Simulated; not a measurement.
# TiAl: response to strain

Aim: deform TiAl (x and y strained by +3 %, z held) and compute stress, forces and field gradients with LAPW, PAW and all-electron datasets made for the crystal.

Computed with an electronic-structure code (DFT PBE, scalar-relativistic, unless a step's input says otherwise).

### 1 The structure to begin with

The structure is tetragonal, space group P4/mmm (No. 123). The conventional cell has a = 2.837 Å, b = 2.837 Å, c = 4.059 Å, α = 90.00°, β = 90.00°, γ = 90.00°. Ti (site symmetry 4/mmm) is surrounded by 4 Ti at 2.84 Å and 8 Al at 2.85 Å. Al (site symmetry 4/mmm) is surrounded by 4 Al at 2.84 Å and 8 Ti at 2.85 Å.

Coordinates:

```cif
data_structure
_symmetry_space_group_name_H-M 'P 1'
_symmetry_Int_Tables_number 1
_cell_length_a 2.8373
_cell_length_b 2.8373
_cell_length_c 4.0591
_cell_angle_alpha 90.000
_cell_angle_beta 90.000
_cell_angle_gamma 90.000
_cell_volume 32.68
loop_
_atom_site_label
_atom_site_type_symbol
_atom_site_fract_x
_atom_site_fract_y
_atom_site_fract_z
_atom_site_occupancy
Ti1 Ti 0.00000 0.00000 0.00000 1
Al1 Al 0.50000 0.50000 0.50000 1
```

Atoms are numbered in the order of the input: Ti1, Al2.

### 2 After the deformation

Space group P4/mmm before, P4/mmm after.

### 3 LAPW, all electrons

Input file input.yaml:

```yaml
crystal:
  lattice:
    - [2.922419, 0.0, 0.0]
    - [0.0, 2.922419, 0.0]
    - [0.0, 0.0, 4.0591]
  atoms:
    - { symbol: Ti, position: [0.0, 0.0, 0.0] }
    - { symbol: Al, position: [0.5, 0.5, 0.5] }
kpoints:
  mp_grid: { grid: [14, 14, 10] }
scf:
  occupations: { method: fermi_dirac, width: 0.03 }
hamiltonian:
  xc: pbe
  pseudopotentials: { kind: all_electron, lapw: { basis_error: 0.0005 } }
output:
  forces: true
  stress: true
  eigenvalues: true
```

Output, cut to the lines that bear on the results:

```text
LAPW: plane waves up to 7.828 Å⁻¹, error target 5.0e-4 eV per atom; small_component_spin mean_spin; Al in spheres of 1.435 Å, 11 of its electrons in bands, Dirac shells []; Ti in spheres of 1.461 Å, 12 of its electrons in bands, Dirac shells []
[...]
Pseudopotentials: kind: all_electron
Pseudopotential: Ti, LAPW, valence charge 12, Koelling and Harmon's equation, gaussian nucleus
Pseudopotential: Al, LAPW, valence charge 11, Koelling and Harmon's equation, gaussian nucleus
Functional definition: PBE
[...]
Crystal: 2 atoms, lattice volume = 34.667 Å³
Basis set: ecut = 233.45924393390314 eV, 271 PW (Γ), exchange–correlation at level 2
Bands: 16, of which v1, the nominal top of the filled ones, is band 12 counted from 1 (11 counted from 0)
Symmetry: 16 space group operations
Space group: P4/mmm (ITA 123), of the structure as read, at distance tolerance 3.3e-5 Å
k-points: 216 of 1960
[...]
SCF iter   1: F=—  HF=-29841.778048 eV  |F-HF|=—  |Δ(HF+E_count)|=         —  Δρ=1.90e-2  dr2=1.49e-1  ethr=6.47e-4  ⟨swp⟩=2.7  Hψ=24678  notcnv=0
[...]
the basis was enlarged: its passes take 482.0 KiB over the memory plan, 1 of 1 planned eigensolver slots
[...]
SCF iter   7: F=-29841.612098 eV  HF=-29841.612098 eV  |F-HF|=3.50e-9  |Δ(HF+E_count)|=   5.32e-7  Δρ=5.88e-6  dr2=1.07e-8  ethr=3.29e-9  ⟨swp⟩=2.0  Hψ=9885  notcnv=0
[...]
SCF converged after 7 iterations
Free energy (F): -29841.612098 eV
[...]
E sigma→0 (E₀):  -29841.608949 eV
Entropy (-TS):   -0.006298 eV (-3.149 meV/atom)
Fermi energy:    11.267617 eV
[...]
--- Forces (eV/Å), atoms counted from 1 ---
  atom   1  Ti     0.00000000     0.00000000     0.00000000
  atom   2  Al     0.00000000    -0.00000000     0.00000000
[...]
--- Stress (GPa, compression-positive) ---
       -7.621732       0.000000       0.000000
        0.000000      -7.621732       0.000000
        0.000000       0.000000      -4.568416
  P = ⅓ Tr σ = -6.6040 GPa (-66.040 kbar)
--- Band table (eV; the first three rows and the last of 216) ---
  k-point 0: bands = ["-91.3704", "-52.8378", "-52.8378", "-52.8041", "-45.5131", "-21.8958", "-21.5380", "-21.5380", "2.5223", "9.6027", "10.4795", "11.1772", "13.1653", "13.1653", "14.1655", "17.3029"]
[...]
```

It took 21 s on 1 thread, shared host.

In short: pressure -6.60 GPa; no gap.

### 4 PAW on the default files

input.yaml: that of step 3 with these lines changed.

```diff
@@ -14,3 +14,3 @@
   xc: pbe
-  pseudopotentials: { kind: all_electron, lapw: { basis_error: 0.0005 } }
+  pseudopotentials: { kind: paw }
 output:
@@ -19 +19,2 @@
   eigenvalues: true
+  efg: { contact_densities: true }
```

Output, cut to the lines that bear on the results:

```text
[...]
Pseudopotentials: kind: paw
Pseudopotential: Ti, paw, valence charge 12, recommended cutoff 420 eV (normal)
Pseudopotential: Al, paw, valence charge 3, recommended cutoff 420 eV (normal)
[... 1 set-up line as earlier in the session ...]
[...]
Crystal: 2 atoms, lattice volume = 34.667 Å³
Basis set: ecut = 420 eV, 673 PW (Γ), exchange–correlation on 40×40×60 points (8 copies of the dense FFT grid, shifted against one another)
Bands: 12, of which v1, the nominal top of the filled ones, is band 8 counted from 1 (7 counted from 0)
[... 2 set-up lines as earlier in the session ...]
k-points: 216 of 1960
[...]
SCF iter   1: F=—  HF=-3037.925341 eV  |F-HF|=—  |Δ(HF+E_count)|=         —  Δρ=2.91e-3  dr2=2.80e-3  ethr=1.77e-3  ⟨swp⟩=5.1  Hψ=13203  notcnv=0
[...]
Fermi energy:    10.171297 eV
[...]
--- Forces (eV/Å), atoms counted from 1 ---
  atom   1  Ti     0.00000000     0.00000000     0.00000000
  atom   2  Al     0.00000000     0.00000000     0.00000000
[...]
--- Stress (GPa, compression-positive) ---
       -7.584625       0.000000       0.000000
        0.000000      -7.584625       0.000000
        0.000000       0.000000      -4.550160
  P = ⅓ Tr σ = -6.5731 GPa (-65.731 kbar)
--- PAW observables at the nuclei: V_zz in 10²¹ V/m², potentials from the cell's mean, atoms counted from 1 ---
  atom   1  Ti V_zz =    +2.729814   η = 0.0000   by run symmetry: allowed
            electrostatic potential = -2528.444203 V   contact ρ = 56784.909616 e/Å³
  atom   2  Al V_zz =    -2.287545   η = 0.0000   by run symmetry: allowed
            electrostatic potential = -1231.864754 V   contact ρ = 10084.871334 e/Å³
--- Band table (eV; the first three rows and the last of 216) ---
  k-point 0: bands = ["-46.6077", "-22.9915", "-22.6318", "-22.6318", "1.4290", "8.5054", "9.3834", "10.0842", "12.0684", "12.0684", "13.0705", "16.2026"]
[...]
```

Wall time 4.2 s (1 thread, shared host).

Result: pressure -6.57 GPa; no gap; Vzz Ti1 2.73 (η = 0.00), Al2 -2.29 (η = 0.00) (10²¹ V/m²).

### 5 All-electron PAW on datasets made for the crystal

input.yaml: that of step 4 with these lines changed.

```diff
@@ -14,3 +14,3 @@
   xc: pbe
-  pseudopotentials: { kind: paw }
+  pseudopotentials: { kind: all_electron, datasets: crystal }
 output:
```

Output, cut to the lines that bear on the results:

```text
[...]
[... 1 set-up line as earlier in the session ...]
Pseudopotential: Ti, paw, valence charge 12, recommended cutoff 220 eV (normal), Koelling and Harmon's equation, gaussian nucleus
Pseudopotential: Al, paw, valence charge 3, recommended cutoff 220 eV (normal), Koelling and Harmon's equation, gaussian nucleus
[... 1 set-up line as earlier in the session ...]
[...]
Crystal: 2 atoms, lattice volume = 34.667 Å³
Basis set: ecut = 220 eV, 253 PW (Γ), exchange–correlation on 30×30×40 points (8 copies of the dense FFT grid, shifted against one another)
Bands: 8, of which v1, the nominal top of the filled ones, is band 4 counted from 1 (3 counted from 0)
[... 2 set-up lines as earlier in the session ...]
k-points: 216 of 1960
[...]
--- Forces (eV/Å), atoms counted from 1 ---
  atom   1  Ti    -0.00000000    -0.00000000     0.00000000
  atom   2  Al     0.00000000     0.00000000     0.00000000
[...]
--- Stress (GPa, compression-positive) ---
       -7.620748       0.000000       0.000000
        0.000000      -7.620748       0.000000
        0.000000       0.000000      -4.568768
  P = ⅓ Tr σ = -6.6034 GPa (-66.034 kbar)
  It holds what live shells' own plane waves past their cutoff add
--- PAW observables at the nuclei: V_zz in 10²¹ V/m², potentials from the cell's mean, atoms counted from 1 ---
  atom   1  Ti V_zz =    +2.765105   η = 0.0000   by run symmetry: allowed
            electrostatic potential = -2528.399072 V   contact ρ = 56832.295871 e/Å³
  atom   2  Al V_zz =    -2.314042   η = 0.0000   by run symmetry: allowed
            electrostatic potential = -1231.679271 V   contact ρ = 10091.010625 e/Å³
--- Band table (eV; the first three rows and the last of 216) ---
  k-point 0: bands = ["2.5223", "9.6027", "10.4795", "11.1772", "13.1652", "13.1652", "14.1654"]
[...]
```

It took 9.6 s on 1 thread, shared host.

Read from it: pressure -6.60 GPa; no gap; Vzz Ti1 2.77 (η = 0.00), Al2 -2.31 (η = 0.00) (10²¹ V/m²).

### 6 Side by side

Stress (GPa, compression positive):

```tsv
method	xx	yy	zz	yz	xz	xy
LAPW	-7.62	-7.62	-4.57	0.00	0.00	0.00
PAW	-7.58	-7.58	-4.55	0.00	0.00	0.00
crystal datasets	-7.62	-7.62	-4.57	0.00	0.00	0.00
```

| method | pressure (GPa) | Vzz Ti1 (10²¹ V/m²) | Vzz Al2 (10²¹ V/m²) | SCF cycles, all passes | time |
| --- | --- | --- | --- | --- | --- |
| LAPW | -6.60 | – | – | 7 | 21 s |
| PAW | -6.57 | 2.73 | -2.29 | 6 | 4.2 s |
| crystal datasets | -6.60 | 2.77 | -2.31 | 9 | 9.6 s |

### 7 Outcome

| quantity | value |
| --- | --- |
| pressure | LAPW -6.60, PAW -6.57, crystal datasets -6.60 GPa |
| largest shear or deviatoric stress (LAPW) | 2.04 GPa |

In words: The largest part of the stress beyond the pressure is 2.04 GPa in size, in the zz component; the atoms are carried along and not relaxed. No run of the undeformed cell stands beside it, so the pressure holds what the given cell had before the change. PAW: stress within 0.04 GPa of LAPW. Crystal datasets: stress within 0.01 GPa of LAPW.
